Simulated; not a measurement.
# SiC: interstitial H, part 3 of 4

Aim: put interstitial H into a supercell of SiC (P6_3mc host), relax it, and see where its spin, its levels and any extra charge sit.

DFT PBE, scalar-relativistic, plane waves, PAW. The steps go on from the part before.

## Step 5: Energy-resolved densities of the defect cell

The input, input.yaml:

```yaml
crystal:
  lattice:
    - [-4.614, 2.663894, 5.048]
    - [4.614, -2.663894, 5.048]
    - [4.614, 7.991682, -5.048]
  atoms:
    - { symbol: Si, position: [0.8339317947, 0.1661807042, -0.0002065432] }
    - { symbol: Si, position: [0.3354823953, 0.6646632865, -0.0002045525], spin: 0.01 }
    - { symbol: Si, position: [0.1672914232, -0.0001352013, 0.1666018029] }
    - { symbol: Si, position: [0.665109407, 0.5002125109, 0.1647439239], spin: 0.01 }
    - { symbol: Si, position: [0.5002174001, 0.834116982, 0.3337723619] }
    - { symbol: Si, position: [-0.0002417284, 0.3338743645, 0.3332006731] }
    - { symbol: Si, position: [0.8331759893, 0.6669645837, 0.4993594461] }
    - { symbol: Si, position: [0.3336040797, 0.1673993044, 0.5002193802] }
    - { symbol: Si, position: [0.1662296017, 0.5001427907, 0.6658100339] }
    - { symbol: Si, position: [0.6663305053, 0.0004656075, 0.6663820289] }
    - { symbol: Si, position: [0.5001505338, 0.3352687295, 0.8348559779], spin: 0.01 }
    - { symbol: Si, position: [0.0004753528, 0.8330596953, 0.8329790595] }
    - { symbol: Si, position: [0.4155454192, 0.0834873096, -0.0002074796], spin: 0.01 }
    - { symbol: Si, position: [0.918981567, 0.5841523411, -0.0002121357] }
    - { symbol: Si, position: [0.7513536635, 0.9186129334, 0.167078925] }
    - { symbol: Si, position: [0.2492320622, 0.4163749327, 0.1669736202] }
    - { symbol: Si, position: [0.0848673923, 0.7507956803, 0.3342407166], spin: 0.01 }
    - { symbol: Si, position: [0.5834907324, 0.2506486659, 0.332985767] }
    - { symbol: Si, position: [0.4168616606, 0.5837256957, 0.4998277696] }
    - { symbol: Si, position: [0.9168268079, 0.0836834415, 0.4997554833] }
    - { symbol: Si, position: [0.750411837, 0.4163565098, 0.6653417258], spin: 0.01 }
    - { symbol: Si, position: [0.250290245, 0.9174588918, 0.6666109218] }
    - { symbol: Si, position: [0.0820344881, 0.2491905396, 0.8326086692] }
    - { symbol: Si, position: [0.5840472882, 0.7513342087, 0.8325073202] }
    - { symbol: C, position: [0.0212455154, 0.3543775178, -0.0002056641] }
    - { symbol: C, position: [0.5218557729, 0.8559023625, -0.0001986745], spin: 0.03 }
    - { symbol: C, position: [0.3544132963, 0.188021887, 0.1666083268] }
    - { symbol: C, position: [0.8567098169, 0.6893907987, 0.1670533492], spin: 0.02 }
    - { symbol: C, position: [0.687988109, 0.0217692141, 0.3332088813] }
    - { symbol: C, position: [0.1876642152, 0.5214577128, 0.3336207356], spin: 0.01 }
    - { symbol: C, position: [0.0213706088, 0.8551468622, 0.4999720376] }
    - { symbol: C, position: [0.5211795916, 0.354964274, 0.4996106451] }
    - { symbol: C, position: [0.3545649769, 0.6883577515, 0.6663700419] }
    - { symbol: C, position: [0.85381112, 0.1876273029, 0.6659555559], spin: 0.01 }
    - { symbol: C, position: [0.6894233203, 0.5221352372, 0.83252608], spin: 0.02 }
    - { symbol: C, position: [0.1875913695, 0.0212233624, 0.8329892456] }
    - { symbol: C, position: [0.6049781136, 0.26757365, -0.0002022533], spin: 0.03 }
    - { symbol: C, position: [0.105984014, 0.7716160305, -0.0002118371], spin: 0.01 }
    - { symbol: C, position: [0.93902619, 0.1052269719, 0.1667577834] }
    - { symbol: C, position: [0.436171627, 0.6048056111, 0.1686047944], spin: 0.03 }
    - { symbol: C, position: [0.271825099, 0.9387278888, 0.3336712496], spin: 0.01 }
    - { symbol: C, position: [0.7711543109, 0.4383308909, 0.3328183456], spin: 0.01 }
    - { symbol: C, position: [0.6047519597, 0.7716607226, 0.5000467661] }
    - { symbol: C, position: [0.1044884209, 0.2713972595, 0.4995419876] }
    - { symbol: C, position: [0.9379412369, 0.6048466768, 0.6659122983], spin: 0.01 }
    - { symbol: C, position: [0.4381123231, 0.1053243567, 0.6667725301], spin: 0.01 }
    - { symbol: C, position: [0.2673405144, 0.4359887163, 0.8309769224], spin: 0.03 }
    - { symbol: C, position: [0.7720471391, 0.9382601372, 0.8328243622] }
    - { symbol: H, position: [0.5767980563, 0.5763545574, -0.0001829672], spin: 0.38 }
magnetization:
  spin_polarized: true
basis:
  ecutwfc: 420
  fft_grid_basis: typed
kpoints:
  mp_grid: { grid: [2, 2, 2] }
hamiltonian:
  xc: pbe
  pseudopotentials: { kind: paw }
scf:
  occupations: { method: gaussian, width: 0.05 }
  n_extra_bands: 18
output:
  forces: true
  stress: false
  eigenvalues: true
  bader: false
  write_density: false
  volumetric_format: npy
  populations: true
  band_densities:
    - { e_range: [-0.72, -0.11] }
    - { e_range: [0.1, 0.71] }
    - { e_range: [0.08, 0.87] }
  dos:
    e_range: [-30, 8]
    de: 0.02
    method: { smearing: { sigma: 0.03, scheme: gaussian } }
    projected: { site_lists: { C: [C], H: [H], Si: [Si] } }
checkpoint:
  read: start.run
  write: ck
  compress: false
  write_wavefunctions: false
  write_every: 100000
```

The run is started by

```
$ dft run input.yaml --threads 4 --pin off --max-ram 10240MiB --backend cpu --events-out ev --progress --plain --runs-dir out
```

Standard output, cut to the lines that bear on the results:

```text
Warning: the band count 115 (scf.n_extra_bands) hosts the net moment |M| = 0.6700 μB (N_el = 193) but caps the reachable moment at 2·n_bands − N_el = 37.0000 μB, below the 146 bands that the automatic rule leaves for it — a moment growing past the seed, or the majority channel's smearing [...]
Warning: checkpoint.read: spin seed differs: saved 1be7a71c6556…, current 26a9158ba896…; the loaded state replaces the seed-built initial guess (but the starting_ns of a DFT+U solve that opens without the state's occupation matrices), so the run may converge into the producing seed's [...]
Warning: RAYON_NUM_THREADS=4 ignored (pool sized by the plan → 4); use --threads N
[...]
    37      C      4.9954     0.0252
    38      C      4.9974     0.0021
    39      C      4.9877     0.0458
    40      C      4.9954     0.0098
    41      C      4.9948     0.0266
    42      C      4.9969     0.0034
    43      C      4.9969     0.0034
    44      C      4.9954     0.0098
    45      C      4.9948     0.0266
    46      C      4.9877     0.0457
    47      C      4.9974     0.0021
    48      H      0.9805     0.4704
  spilling = 0.010028 (of n_electrons = 193.000000)
--- Band densities, each state counted as filled ---
  window                                       electrons  max residual (eV)  cut levels
  e_range: [-0.72, -0.11]            1.625000 + 0.875000             3.9e-6           0
  e_range: [0.1, 0.71]               0.000000 + 0.500000             2.3e-4           0
  e_range: [0.08, 0.87]              0.000000 + 1.000000             2.9e-4           0
```

Wall time 24 s (4 threads of Arm Neoverse V2, shared host); peak memory 2.1 GiB.

A state near the Fermi level.

- Its character is H 1s (40 %), C 2p (35 %) and Si 3p (15 %).
- The window holds 1 spin-orbital, empty, all of one spin.
- The perfect supercell's gap is 2.3 eV at this level.

(Part 3 of 4 ends here.)
